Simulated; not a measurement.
# C2HBClF: one molecule under many settings

Aim: run C2HBClF under a spread of inputs, and see what each costs and gives.

Program: an electronic-structure code, Gaussian basis. Level of theory: the settings change from run to run. These are calculated values, not measurements.

## 1. The molecule

An earlier PBE0-D4 in a triple-zeta def2 set relaxation fixed the geometry.

6 atoms, charge 0, spin multiplicity 1.

Atoms are counted from 1 here; the program's logs count them from 0.

Bond lengths: F1–C2 1.306 Å, C2–C3 1.336 Å, C2–B5 1.467 Å, C3–Cl4 1.684 Å, C3–B5 1.486 Å, B5–H6 1.181 Å. Angles: F1–C2–C3 140.4°, F1–C2–B5 155.8°, C3–C2–B5 63.8°, C2–C3–Cl4 143.0°, C2–C3–B5 62.4°, Cl4–C3–B5 154.6°, C2–B5–C3 53.8°, C2–B5–H6 154.6°, C3–B5–H6 151.6°.

## 2. BHLYP/ANO-RCC-VTZP

Options: multiplicity 3, coordinates scaled by 1.05.

File in.yaml:

```yaml
crystal:
  periodic: [false, false, false]
  atoms:
    - {symbol: F, position_ang: [1.355582, -1.658324, 0.480361]}
    - {symbol: C, position_ang: [0.570376, -0.553802, 0.273760]}
    - {symbol: C, position_ang: [-0.474420, -0.109894, -0.551129]}
    - {symbol: Cl, position_ang: [-1.526685, -0.599932, -1.884324]}
    - {symbol: B, position_ang: [0.065317, 0.878832, 0.528068]}
    - {symbol: H, position_ang: [0.054036, 1.976025, 1.104860]}
basis:
  gaussian: {orbitals: ANO-RCC-VTZP}
magnetization: {spin_polarized: true, initial_magnetization: 2}
hamiltonian: {xc: {name: BHLYP}}
```

On the command line:

```
> dft run in.yaml --threads 2 --pin off --events-out ev --progress --plain --max-ram 4352MiB
```

Output:

```text
Functional definition: BHLYP
  name "BHLYP"
  cite "Becke, J. Chem. Phys. 98, 1372 (1993) doi:10.1063/1.464304"
  cite "Becke, Phys. Rev. A 38, 3098 (1988) doi:10.1103/PhysRevA.38.3098"
  cite "Lee, Yang & Parr, Phys. Rev. B 37, 785 (1988) doi:10.1103/PhysRevB.37.785"
  parameter a = 0.5
  exchange = (1 - a)*b88_x + a*exact_x
  correlation = lyp_c
1516 factors; their error is unknown
mean field evaluation 1: about -18034.3858 eV, gradient 3.1e1 eV
mean field evaluation 2: about -18029.7865 eV, gradient 4.3e1 eV
mean field evaluation 4: about -18039.3656 eV, gradient 3.1e0 eV
mean field evaluation 8: about -18039.5186 eV, gradient 6.9e-1 eV
mean field evaluation 16: about -18040.5083 eV, gradient 3.4e-1 eV
mean field evaluation 32: about -18040.5400 eV, gradient 1.7e0 eV
mean field -18040.63392942 eV, -662.9810685255 hartree, gradient 1.9e-5 eV, S^2 2.016598; 6 other end points of the search recorded, 0 dependent functions left out
reference -18040.63412260 eV, -662.9810756244 hartree; 23, 21 occupied and 145, 147 virtual orbitals, 1516 factors
Total energy: -18040.63412260 eV, -662.9810756244 hartree
Relativity: scalar
```

It took 21 s on 2 threads of Arm Neoverse V1, shared host; peak memory 0.6 GiB.

⟨S²⟩ 2.017.

## 3. PBE-QIDH/def2-TZVPP

This run has multiplicity 3, a point charge of 1.00 e beside it, high accuracy.

File in.yaml:

```yaml
crystal:
  periodic: [false, false, false]
  atoms:
    - {symbol: F, position_ang: [1.291030, -1.579356, 0.457487]}
    - {symbol: C, position_ang: [0.543215, -0.527430, 0.260724]}
    - {symbol: C, position_ang: [-0.451828, -0.104661, -0.524885]}
    - {symbol: Cl, position_ang: [-1.453985, -0.571364, -1.794594]}
    - {symbol: B, position_ang: [0.062206, 0.836982, 0.502922]}
    - {symbol: H, position_ang: [0.051463, 1.881929, 1.052247]}
basis:
  gaussian: {orbitals: def2-TZVPP, point_charges: [{charge: 1.00, position_ang: [5.705, -0.791, 0.724]}]}
magnetization: {spin_polarized: true, initial_magnetization: 2}
hamiltonian: {xc: {name: PBE-QIDH}}
accuracy: high
```

Same command.

Output, shortened:

```text
Functional definition: PBE-QIDH
  name "PBE-QIDH"
  cite "Brémond, Sancho-García, Pérez-Jiménez & Adamo, J. Chem. Phys. 141, 031101 (2014) doi:10.1063/1.4890314"
  cite "Perdew, Burke & Ernzerhof, Phys. Rev. Lett. 77, 3865 (1996) doi:10.1103/PhysRevLett.77.3865"
[...]
2895 factors; integrals over basis functions are off by at most 4.0e-9 eV
[...]
mean field -17979.23635239 eV, -660.7247491864 hartree, gradient 3.4e-8 eV, S^2 2.021237; 6 other end points of the search recorded, 0 dependent functions left out
9 core orbitals not correlated: weight in the atoms' cores, before any rotation towards them, 1.000 or more for the frozen orbitals, at most 0.000 for the correlated occupied ones
reference -17979.23635347 eV, -660.7247492258 hartree; 14, 12 occupied and 157, 159 virtual orbitals, 2895 factors
second order -24.06686680 eV of doubles, -0.00000000 eV of singles
Total energy: -17987.25864240 eV, -661.0195629064 hartree
```

Wall time 38 s (2 threads of Arm Neoverse V1, shared host); peak memory 0.97 GiB.

⟨S²⟩ 2.021.

## 4. CAM-B3LYP/def2-mTZVPP

Set apart from the defaults: D3(BJ) dispersion.

Edit in.yaml of step 3 so:

```diff
@@ -10,5 +10,4 @@
 basis:
-  gaussian: {orbitals: def2-TZVPP, point_charges: [{charge: 1.00, position_ang: [5.705, -0.791, 0.724]}]}
-magnetization: {spin_polarized: true, initial_magnetization: 2}
-hamiltonian: {xc: {name: PBE-QIDH}}
-accuracy: high
+  gaussian: {orbitals: def2-mTZVPP}
+hamiltonian: {xc: {name: CAM-B3LYP}, dispersion: d3bj}
+output: {forces: true}
```

The command is unchanged.

Output, shortened:

```text
Functional definition: CAM-B3LYP
  name "CAM-B3LYP"
  cite "Yanai, Tew & Handy, Chem. Phys. Lett. 393, 51 (2004) doi:10.1016/j.cplett.2004.06.011"
  cite "Iikura, Tsuneda, Yanai & Hirao, J. Chem. Phys. 115, 3540 (2001) doi:10.1063/1.1383587"
  cite "Becke, Phys. Rev. A 38, 3098 (1988) doi:10.1103/PhysRevA.38.3098"
  cite "Lee, Yang & Parr, Phys. Rev. B 37, 785 (1988) doi:10.1103/PhysRevB.37.785"
  cite "Vosko, Wilk & Nusair, Can. J. Phys. 58, 1200 (1980) doi:10.1139/p80-159"
[...]
  # Exact exchange under (alpha + beta erf(omega r))/r, Becke's under what is left of 1/r.
[...]
1014 factors; their error is unknown
271 factors; integrals over basis functions are off by at most 1.5e-5 eV
[...]
mean field -18004.19781443 eV, -661.6420659966 hartree, gradient 5.0e-5 eV, S^2 0.000000; 0 other end points of the search recorded, 0 dependent functions left out
[...]
reference -18004.19792931 eV, -661.6420702185 hartree; 22, 22 occupied and 91, 91 virtual orbitals, 1014 factors
Total energy: -18004.29522825 eV, -661.6456458887 hartree
Atom 0 at     1.291030    -1.579356     0.457487 Å, force     0.161838    -0.253051     0.028997 eV/Å
Atom 1 at     0.543215    -0.527430     0.260724 Å, force    -0.459681     0.516968    -0.190556 eV/Å
Atom 2 at    -0.451828    -0.104661    -0.524885 Å, force     0.571685     0.158185     0.666508 eV/Å
Atom 3 at    -1.453985    -0.571364    -1.794594 Å, force    -0.263611    -0.140695    -0.343645 eV/Å
Atom 4 at     0.062206     0.836982     0.502922 Å, force    -0.012094    -0.160629    -0.098450 eV/Å
Atom 5 at     0.051463     1.881929     1.052247 Å, force     0.001863    -0.120778    -0.062854 eV/Å
Dipole moment:    -0.029847     0.108004     0.027545 e Å
```

Wall time 2.2 s (2 threads of Arm Neoverse V1, shared host).

Largest force 0.892 eV/Å, dipole 0.55 D.

## 5. B3LYP5/aug-cc-pVTZ

Edit in.yaml of step 4 so:

```diff
@@ -10,4 +10,3 @@
 basis:
-  gaussian: {orbitals: def2-mTZVPP}
-hamiltonian: {xc: {name: CAM-B3LYP}, dispersion: d3bj}
-output: {forces: true}
+  gaussian: {orbitals: aug-cc-pVTZ}
+hamiltonian: {xc: {name: B3LYP5}}
```

The command is unchanged.

Output, shortened:

```text
Functional definition: B3LYP5
  name "B3LYP5"
  cite "Stephens, Devlin, Chabalowski & Frisch, J. Phys. Chem. 98, 11623 (1994) doi:10.1021/j100096a001"
  cite "Becke, Phys. Rev. A 38, 3098 (1988) doi:10.1103/PhysRevA.38.3098"
  cite "Lee, Yang & Parr, Phys. Rev. B 37, 785 (1988) doi:10.1103/PhysRevB.37.785"
  cite "Vosko, Wilk & Nusair, Can. J. Phys. 58, 1200 (1980) doi:10.1139/p80-159"
[...]
1261 factors; their error is unknown
[...]
mean field -18002.48886124 eV, -661.5792631253 hartree, gradient 1.9e-5 eV, S^2 0.000000; 0 other end points of the search recorded, 0 dependent functions left out
reference -18002.48913494 eV, -661.5792731837 hartree; 22, 22 occupied and 235, 235 virtual orbitals, 1261 factors
Total energy: -18002.48913494 eV, -661.5792731837 hartree
```

Run time: 5.5 s. Hardware: 2 threads of Arm Neoverse V1, shared host; peak memory 0.49 GiB.

## 6. HSE06/def2-SVP

Set apart from the defaults: D3(BJ) with three-body dispersion, relativity set to scalar, the search for lower states set to full.

Edit in.yaml of step 5 so:

```diff
@@ -10,3 +10,4 @@
 basis:
-  gaussian: {orbitals: aug-cc-pVTZ}
-hamiltonian: {xc: {name: B3LYP5}}
+  gaussian: {orbitals: def2-SVP}
+hamiltonian: {xc: {name: HSE06}, dispersion: d3bjatm, pseudopotentials: {relativity: scalar}}
+scf: {lower_state_search: full}
```

Launched as before.

Output, shortened:

```text
Functional definition: HSE06
  name "HSE06"
  cite "Heyd, Scuseria & Ernzerhof, J. Chem. Phys. 118, 8207 (2003) doi:10.1063/1.1564060"
  cite "Krukau, Vydrov, Izmaylov & Scuseria, J. Chem. Phys. 125, 224106 (2006) doi:10.1063/1.2404663"
  cite "Heyd & Scuseria, J. Chem. Phys. 120, 7274 (2004) doi:10.1063/1.1668634"
  cite "Ernzerhof & Perdew, J. Chem. Phys. 109, 3313 (1998) doi:10.1063/1.476928"
  cite "Perdew, Burke & Ernzerhof, Phys. Rev. Lett. 77, 3865 (1996) doi:10.1103/PhysRevLett.77.3865"
  parent pbe
[...]
  # The whole range is PBE's own exchange, as in plane waves. The composition of these papers is wPBEh.
[...]
774 factors; integrals over basis functions are off by at most 1.0e-3 eV
69 factors; integrals over basis functions are off by at most 3.5e-7 eV
[...]
mean field -18022.33917776 eV, -662.3087488026 hartree, gradient 1.5e-5 eV, S^2 0.000000; 0 other end points of the search recorded, 0 dependent functions left out
reference -18022.33920289 eV, -662.3087497259 hartree; 22, 22 occupied and 57, 57 virtual orbitals, 774 factors
Total energy: -18022.42049552 eV, -662.3117371751 hartree
Relativity: scalar
```

It took 1.6 s on 2 threads of Arm Neoverse V1, shared host.

## 7. CAM-B3LYP/def2-mTZVPP

Options: atoms shaken by 0.15 Å, density fitting with cc-pVTZ-jkfit, D3(BJ) with three-body dispersion.

File in.yaml:

```yaml
crystal:
  periodic: [false, false, false]
  atoms:
    - {symbol: F, position_ang: [1.212900, -1.727846, 0.513647]}
    - {symbol: C, position_ang: [0.470009, -0.602341, 0.181455]}
    - {symbol: C, position_ang: [-0.225025, -0.153916, -0.583652]}
    - {symbol: Cl, position_ang: [-1.460793, -0.480826, -1.404761]}
    - {symbol: B, position_ang: [0.058914, 0.877145, 0.488164]}
    - {symbol: H, position_ang: [0.104766, 1.625327, 1.185359]}
basis:
  gaussian: {orbitals: def2-mTZVPP, fitting: {mean_field: cc-pVTZ-jkfit}}
hamiltonian: {xc: {name: CAM-B3LYP}, dispersion: d3bjatm}
output: {forces: true}
```

Launched as before.

Output, shortened:

```text
Functional definition: CAM-B3LYP
  name "CAM-B3LYP"
  cite "Yanai, Tew & Handy, Chem. Phys. Lett. 393, 51 (2004) doi:10.1016/j.cplett.2004.06.011"
  cite "Iikura, Tsuneda, Yanai & Hirao, J. Chem. Phys. 115, 3540 (2001) doi:10.1063/1.1383587"
  cite "Becke, Phys. Rev. A 38, 3098 (1988) doi:10.1103/PhysRevA.38.3098"
  cite "Lee, Yang & Parr, Phys. Rev. B 37, 785 (1988) doi:10.1103/PhysRevB.37.785"
  cite "Vosko, Wilk & Nusair, Can. J. Phys. 58, 1200 (1980) doi:10.1139/p80-159"
[...]
  # Exact exchange under (alpha + beta erf(omega r))/r, Becke's under what is left of 1/r.
[...]
467 factors; integrals over basis functions are off by at most 2.8e-1 eV
467 factors; integrals over basis functions are off by at most 1.1e-5 eV
[...]
mean field -18000.41313945 eV, -661.5029817564 hartree, gradient 4.2e-5 eV, S^2 0.000000; 0 other end points of the search recorded, 0 dependent functions left out
[...]
reference -18000.41325342 eV, -661.5029859449 hartree; 22, 22 occupied and 91, 91 virtual orbitals, 467 factors
Total energy: -18000.51308456 eV, -661.5066546715 hartree
Atom 0 at     1.212900    -1.727846     0.513647 Å, force    -1.643293     1.123922    -0.638828 eV/Å
Atom 1 at     0.470009    -0.602341     0.181455 Å, force    15.407107    -5.524987    15.171513 eV/Å
Atom 2 at    -0.225025    -0.153916    -0.583652 Å, force    -8.825322    10.007774    -7.567927 eV/Å
Atom 3 at    -1.460793    -0.480826    -1.404761 Å, force    -6.669431    -2.123243    -6.238875 eV/Å
Atom 4 at     0.058914     0.877145     0.488164 Å, force     1.759083    -8.077556    -4.368749 eV/Å
Atom 5 at     0.104766     1.625327     1.185359 Å, force    -0.028144     4.594091     3.642866 eV/Å
Dipole moment:    -0.154410     0.259470    -0.011490 e Å
```

It took 2.3 s on 2 threads of Arm Neoverse V1, shared host.

Largest force 22.318 eV/Å, dipole 1.45 D.

## 8. B97/def2-SVP

This run has atoms shaken by 0.08 Å, relativity set to none.

File in.yaml:

```yaml
crystal:
  periodic: [false, false, false]
  atoms:
    - {symbol: F, position_ang: [1.320576, -1.653732, 0.441681]}
    - {symbol: C, position_ang: [0.483458, -0.491150, 0.259234]}
    - {symbol: C, position_ang: [-0.513635, -0.165527, -0.521972]}
    - {symbol: Cl, position_ang: [-1.438256, -0.597154, -1.786662]}
    - {symbol: B, position_ang: [-0.022607, 0.988348, 0.543194]}
    - {symbol: H, position_ang: [0.102799, 1.800574, 1.128926]}
basis:
  gaussian: {orbitals: def2-SVP}
hamiltonian: {xc: {name: B97}, pseudopotentials: {relativity: none}}
output: {forces: true}
```

Launched as before.

Output, shortened:

```text
Functional definition: B97
  name "B97"
  cite "Becke, J. Chem. Phys. 107, 8554 (1997) doi:10.1063/1.475007"
[...]
      + integral(e_c_pw_opposite_spin*poly(b97_u_opposite, cos0, cos1, cos2))
773 factors; integrals over basis functions are off by at most 1.2e-3 eV
[...]
mean field -17990.93380495 eV, -661.1546226391 hartree, gradient 1.9e-5 eV, S^2 0.000000; 0 other end points of the search recorded, 0 dependent functions left out
[...]
reference -17990.93382066 eV, -661.1546232164 hartree; 22, 22 occupied and 57, 57 virtual orbitals, 773 factors
Total energy: -17990.93382066 eV, -661.1546232164 hartree
Atom 0 at     1.320576    -1.653732     0.441681 Å, force    -1.969416     2.820594    -0.430824 eV/Å
Atom 1 at     0.483458    -0.491150     0.259234 Å, force     2.978608    -1.229767     2.351006 eV/Å
Atom 2 at    -0.513635    -0.165527    -0.521972 Å, force     0.186796     3.653608     1.798830 eV/Å
Atom 3 at    -1.438256    -0.597154    -1.786662 Å, force    -1.473244    -0.845927    -1.891442 eV/Å
Atom 4 at    -0.022607     0.988348     0.543194 Å, force    -0.266343   -10.686761    -5.819162 eV/Å
Atom 5 at     0.102799     1.800574     1.128926 Å, force     0.543600     6.288253     3.991593 eV/Å
Dipole moment:    -0.180290     0.276846    -0.044364 e Å
```

Run time: 3.1 s. Hardware: 2 threads of Arm Neoverse V1, shared host.

Largest force 12.171 eV/Å, dipole 1.60 D.

## 9. B3LYP/6-31G

This run has atoms shaken by 0.15 Å, D3(BJ) with three-body dispersion, high accuracy.

File in.yaml:

```yaml
crystal:
  periodic: [false, false, false]
  atoms:
    - {symbol: F, position_ang: [1.044774, -1.319402, 0.269828]}
    - {symbol: C, position_ang: [0.555571, -0.625640, 0.356925]}
    - {symbol: C, position_ang: [-0.550925, 0.227812, -0.503556]}
    - {symbol: Cl, position_ang: [-1.539275, -0.874474, -1.676156]}
    - {symbol: B, position_ang: [0.388015, 0.653496, 0.691037]}
    - {symbol: H, position_ang: [-0.158152, 2.136959, 1.119236]}
basis:
  gaussian: {orbitals: 6-31G}
hamiltonian: {xc: {name: B3LYP}, dispersion: d3bjatm}
accuracy: high
output: {forces: true}
```

Launched as before.

Output, shortened:

```text
Functional definition: B3LYP
  name "B3LYP"
  cite "Stephens, Devlin, Chabalowski & Frisch, J. Phys. Chem. 98, 11623 (1994) doi:10.1021/j100096a001"
  cite "Becke, Phys. Rev. A 38, 3098 (1988) doi:10.1103/PhysRevA.38.3098"
  cite "Lee, Yang & Parr, Phys. Rev. B 37, 785 (1988) doi:10.1103/PhysRevB.37.785"
  cite "Vosko, Wilk & Nusair, Can. J. Phys. 58, 1200 (1980) doi:10.1139/p80-159"
[...]
1217 factors; integrals over basis functions are off by at most 3.4e-9 eV
[...]
mean field -17980.52408303 eV, -660.7720724145 hartree, gradient 8.3e-8 eV, S^2 0.000000; 0 other end points of the search recorded, 0 dependent functions left out
[...]
reference -17980.52411851 eV, -660.7720737183 hartree; 22, 22 occupied and 29, 29 virtual orbitals, 1217 factors
Total energy: -17980.77023364 eV, -660.7811182826 hartree
Atom 0 at     1.044774    -1.319402     0.269828 Å, force    66.028416   -97.512789   -11.411289 eV/Å
Atom 1 at     0.555571    -0.625640     0.356925 Å, force   -65.189681    92.552986     8.010202 eV/Å
Atom 2 at    -0.550925     0.227812    -0.503556 Å, force     1.584222    -3.652552     1.690522 eV/Å
Atom 3 at    -1.539275    -0.874474    -1.676156 Å, force     0.588868     0.982457     0.370232 eV/Å
Atom 4 at     0.388015     0.653496     0.691037 Å, force    -5.158120    10.792816     1.440337 eV/Å
Atom 5 at    -0.158152     2.136959     1.119236 Å, force     2.146294    -3.162918    -0.100003 eV/Å
Dipole moment:     0.587602    -0.686382     0.202518 e Å
```

It took 3.3 s on 2 threads of Arm Neoverse V1, shared host.

Largest force 118.316 eV/Å, dipole 4.45 D.

## 10. RPBE/ANO-RCC-VTZP

Set apart from the defaults: charge +1, multiplicity 2, D3(BJ) dispersion.

File in.yaml:

```yaml
crystal:
  periodic: [false, false, false]
  atoms:
    - {symbol: F, position_ang: [1.291030, -1.579356, 0.457487]}
    - {symbol: C, position_ang: [0.543215, -0.527430, 0.260724]}
    - {symbol: C, position_ang: [-0.451828, -0.104661, -0.524885]}
    - {symbol: Cl, position_ang: [-1.453985, -0.571364, -1.794594]}
    - {symbol: B, position_ang: [0.062206, 0.836982, 0.502922]}
    - {symbol: H, position_ang: [0.051463, 1.881929, 1.052247]}
basis:
  gaussian: {orbitals: ANO-RCC-VTZP}
total_charge: 1
magnetization: {spin_polarized: true, initial_magnetization: 1}
hamiltonian: {xc: {name: RPBE}, dispersion: d3bj}
output: {forces: true}
```

The command is unchanged.

Output, shortened:

```text
Functional definition: RPBE
  name "RPBE"
  cite "Hammer, Hansen & Nørskov, Phys. Rev. B 59, 7413 (1999) doi:10.1103/PhysRevB.59.7413"
  cite "Perdew, Burke & Ernzerhof, Phys. Rev. Lett. 77, 3865 (1996) doi:10.1103/PhysRevLett.77.3865"
[...]
1279 factors; their error is unknown
[...]
mean field -18037.50187688 eV, -662.8659677174 hartree, gradient 5.5e-6 eV, S^2 0.751859; 6 other end points of the search recorded, 0 dependent functions left out
[...]
reference -18037.50192973 eV, -662.8659696595 hartree; 22, 21 occupied and 146, 147 virtual orbitals, 1279 factors
Total energy: -18038.21701009 eV, -662.8922483780 hartree
Relativity: scalar
Atom 0 at     1.291030    -1.579356     0.457487 Å, force    -0.786737     0.423892    -0.573056 eV/Å
Atom 1 at     0.543215    -0.527430     0.260724 Å, force     3.050919    -0.718824     2.718281 eV/Å
Atom 2 at    -0.451828    -0.104661    -0.524885 Å, force    -3.365681     0.413872    -3.201968 eV/Å
Atom 3 at    -1.453985    -0.571364    -1.794594 Å, force     0.625408     0.080410     0.679299 eV/Å
Atom 4 at     0.062206     0.836982     0.502922 Å, force     0.658671    -0.614345     0.340680 eV/Å
Atom 5 at     0.051463     1.881929     1.052247 Å, force    -0.182578     0.414995     0.036764 eV/Å
Dipole moment:    -0.175956     0.371623     0.020247 e Å
```

Wall time 16 s (2 threads of Arm Neoverse V1, shared host); peak memory 0.35 GiB.

Largest force 4.664 eV/Å, ⟨S²⟩ 0.752.

## 11. The runs in one table

| level | charge | multiplicity | geometry | functions | energy (eV) | time |
| --- | --- | --- | --- | --- | --- | --- |
| BHLYP/ANO-RCC-VTZP | 0 | 3 | scaled | 168 | -18040.634 | 21 s |
| PBE-QIDH/def2-TZVPP | 0 | 3 | relaxed, point charge | 180 | -17987.259 | 38 s |
| CAM-B3LYP/def2-mTZVPP | 0 | 1 | relaxed | 113 | -18004.295 | 2.2 s |
| B3LYP5/aug-cc-pVTZ | 0 | 1 | relaxed | 257 | -18002.489 | 5.5 s |
| HSE06/def2-SVP | 0 | 1 | relaxed | 79 | -18022.420 | 1.6 s |
| CAM-B3LYP/def2-mTZVPP | 0 | 1 | shaken | 113 | -18000.513 | 2.3 s |
| B97/def2-SVP | 0 | 1 | shaken | 79 | -17990.934 | 3.1 s |
| B3LYP/6-31G | 0 | 1 | shaken | 51 | -17980.770 | 3.3 s |
| RPBE/ANO-RCC-VTZP | 1 | 2 | relaxed | 168 | -18038.217 | 16 s |

## 12. Summary of results

| quantity | value |
| --- | --- |
| runs | 9 |
| quickest | HSE06/def2-SVP, 1.6 s |
| slowest | PBE-QIDH/def2-TZVPP, 38 s |
| spread of total energies, same state and geometry | 19.9 eV |

In words: Run time spans a factor of 23, from HSE06/def2-SVP to PBE-QIDH/def2-TZVPP. The jobs differ in tasks and options as well as level. Total energies at one charge and spin differ by 20 eV between levels, so only differences within one level mean anything. Some of these runs are scalar-relativistic and others not, which shifts the totals of all-electron atoms past neon by eV; core potentials, where a basis has them, take the core out of the total altogether. At the PBE0-D4/def2-TZVP geometry and in the same state, runs without warnings or point charges leave forces up to 0.89 eV/Å (CAM-B3LYP/def2-mTZVPP), against 118.3 eV/Å where the atoms were moved.
